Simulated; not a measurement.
Molecular dynamics of RbBrF$_{4}$

Input:

```yaml
accuracy: low
crystal:
  lattice:
    - [7.294375, 0.0, 0.0]
    - [0.0, 7.294375, 0.0]
    - [0.0, 0.0, 11.349864]
  atoms:
    - { symbol: Rb, position: [0.0, 0.0, 0.5] }
    - { symbol: Rb, position: [0.0, 0.0, 0.0] }
    - { symbol: Br, position: [0.5, 0.0, 0.0] }
    - { symbol: Br, position: [0.0, 0.5, 0.0] }
    - { symbol: F, position: [0.3597935, 0.8597935, 0.6180865] }
    - { symbol: F, position: [0.3597935, 0.8597935, 0.3819135] }
    - { symbol: F, position: [0.1402065, 0.6402065, 0.8819135] }
    - { symbol: F, position: [0.3597935, 0.1402065, 0.8819135] }
    - { symbol: F, position: [0.1402065, 0.6402065, 0.1180865] }
    - { symbol: F, position: [0.3597935, 0.1402065, 0.1180865] }
    - { symbol: F, position: [0.1402065, 0.3597935, 0.6180865] }
    - { symbol: F, position: [0.1402065, 0.3597935, 0.3819135] }
    - { symbol: Rb, position: [0.5, 0.5, 0.0] }
    - { symbol: Rb, position: [0.5, 0.5, 0.5] }
    - { symbol: Br, position: [0.0, 0.5, 0.5] }
    - { symbol: Br, position: [0.5, 0.0, 0.5] }
    - { symbol: F, position: [0.8597935, 0.3597935, 0.1180865] }
    - { symbol: F, position: [0.8597935, 0.3597935, 0.8819135] }
    - { symbol: F, position: [0.6402065, 0.1402065, 0.3819135] }
    - { symbol: F, position: [0.8597935, 0.6402065, 0.3819135] }
    - { symbol: F, position: [0.6402065, 0.1402065, 0.6180865] }
    - { symbol: F, position: [0.8597935, 0.6402065, 0.6180865] }
    - { symbol: F, position: [0.6402065, 0.8597935, 0.1180865] }
    - { symbol: F, position: [0.6402065, 0.8597935, 0.8819135] }
basis:
  ecutwfc: 420.0
kpoints:
  mp_grid: { grid: [1, 1, 1] }
hamiltonian:
  xc: pbe
scf:
  occupations: { method: fermi_dirac, width: 0.05 }
  lower_state_search: "off"
md:
  timestep: 3.0
  n_steps: 160
  ensemble: nvt_nose_hoover
  temperature: 700.0
  initial_velocities: maxwell_boltzmann
  seed: 796338
  nose_hoover: { tau: 200.0, chain_length: 1 }
```

Command:

```bash
$ dft run input.yaml --threads 1 --pin off --max-ram 3072MiB --backend cpu --events-out ev --progress --plain --runs-dir out
```

It starts from an unrelaxed structure (largest force component 0.49 eV/Å).

Output, in part (step lines):

```
md step     0: t =     0.00 fs  T =   700.0 K  F+E_penalty+E_count = -37129.28146881 eV  E_kin = 2.081086 eV  conserved = -37127.20038283 eV  (9 SCF iters)
md step     1: t =     3.00 fs  T =   685.1 K  F+E_penalty+E_count = -37129.23730735 eV  E_kin = 2.036870 eV  conserved = -37127.20043947 eV  (11 SCF iters)
md step     2: t =     6.00 fs  T =   637.9 K  F+E_penalty+E_count = -37129.09636144 eV  E_kin = 1.896438 eV  conserved = -37127.19995205 eV  (12 SCF iters)
md step     3: t =     9.00 fs  T =   563.1 K  F+E_penalty+E_count = -37128.87185507 eV  E_kin = 1.674105 eV  conserved = -37127.19787549 eV  (12 SCF iters)
md step     4: t =    12.00 fs  T =   474.1 K  F+E_penalty+E_count = -37128.60272464 eV  E_kin = 1.409421 eV  conserved = -37127.19364836 eV  (11 SCF iters)
md step     5: t =    15.00 fs  T =   393.9 K  F+E_penalty+E_count = -37128.35896267 eV  E_kin = 1.171150 eV  conserved = -37127.18852516 eV  (8 SCF iters)
md step     6: t =    18.00 fs  T =   348.6 K  F+E_penalty+E_count = -37128.22068272 eV  E_kin = 1.036438 eV  conserved = -37127.18548747 eV  (6 SCF iters)
md step     7: t =    21.00 fs  T =   353.1 K  F+E_penalty+E_count = -37128.23436542 eV  E_kin = 1.049642 eV  conserved = -37127.18670170 eV  (6 SCF iters)
[... lines left out ...]
md step   160: t =   480.00 fs  T =  1186.9 K  F+E_penalty+E_count = -37128.34409128 eV  E_kin = 3.528635 eV  conserved = -37127.18594643 eV  (12 SCF iters)
```

The steps, from the saved trajectory:

```csv
time (fs),T (K),potential energy less start (eV),conserved less start (meV/atom)
0.0,700,0.000,0.00
15.0,394,0.923,0.49
30.0,536,0.493,0.03
45.0,440,0.797,0.27
60.0,337,1.120,0.36
75.0,490,0.680,0.18
90.0,379,1.041,0.28
105.0,377,1.074,0.25
120.0,493,0.771,0.25
135.0,472,0.884,0.29
150.0,506,0.836,0.27
165.0,545,0.788,0.35
180.0,541,0.871,0.30
195.0,596,0.784,0.27
210.0,603,0.854,0.43
225.0,683,0.703,0.20
240.0,516,1.304,0.65
255.0,784,0.590,0.02
270.0,577,1.329,0.56
285.0,516,1.590,0.50
300.0,707,1.122,0.46
315.0,818,0.920,0.38
330.0,812,1.071,0.47
345.0,888,0.979,0.46
360.0,843,1.243,0.62
375.0,903,1.183,0.37
390.0,946,1.178,0.69
405.0,1117,0.789,0.31
420.0,892,1.569,0.82
435.0,1232,0.637,0.31
450.0,1067,1.216,0.69
465.0,1167,0.964,0.47
480.0,1187,0.937,0.60
```

The run went to its last step. The conserved energy stayed within 0.91 meV per atom of its start (net change 0.6 meV per atom), so the integration is sound. The mean temperature of the second half is 26 % above the set value. A run of 0.48 ps of so small a system gives no equilibrium averages. Limits of this set-up: coarse k mesh, low accuracy level.

Mean squared displacements from the first frame to the last, about the centre of mass: Rb 2.29 Å², Br 1.03 Å², F 2.03 Å².

Last frame:

```xyz
24
Lattice="7.2944 0.0000 0.0000 0.0000 7.2944 0.0000 0.0000 0.0000 11.3499" Properties=species:S:1:pos:R:3
Rb -0.075 0.139 7.523
Rb -0.098 0.123 1.207
Br 4.177 -0.110 -0.735
Br 0.358 3.148 -0.932
F 4.166 6.574 5.578
F 2.052 6.174 4.372
F 1.977 3.910 9.655
F 3.788 1.076 9.000
F 0.676 4.756 0.262
F 2.917 0.877 0.116
F 1.361 2.114 6.287
F -0.089 2.093 3.686
Rb 3.619 3.462 1.684
Rb 3.041 4.271 6.447
Br -0.139 3.192 5.240
Br 3.123 0.513 4.636
F 6.120 3.071 0.005
F 7.522 1.467 9.528
F 2.552 2.181 3.572
F 5.958 4.575 4.551
F 4.491 1.827 5.386
F 7.312 4.385 6.829
F 4.503 6.048 0.826
F 5.736 6.394 9.560
```

Time of the run: 7 min on 1 CPU thread of a shared host.
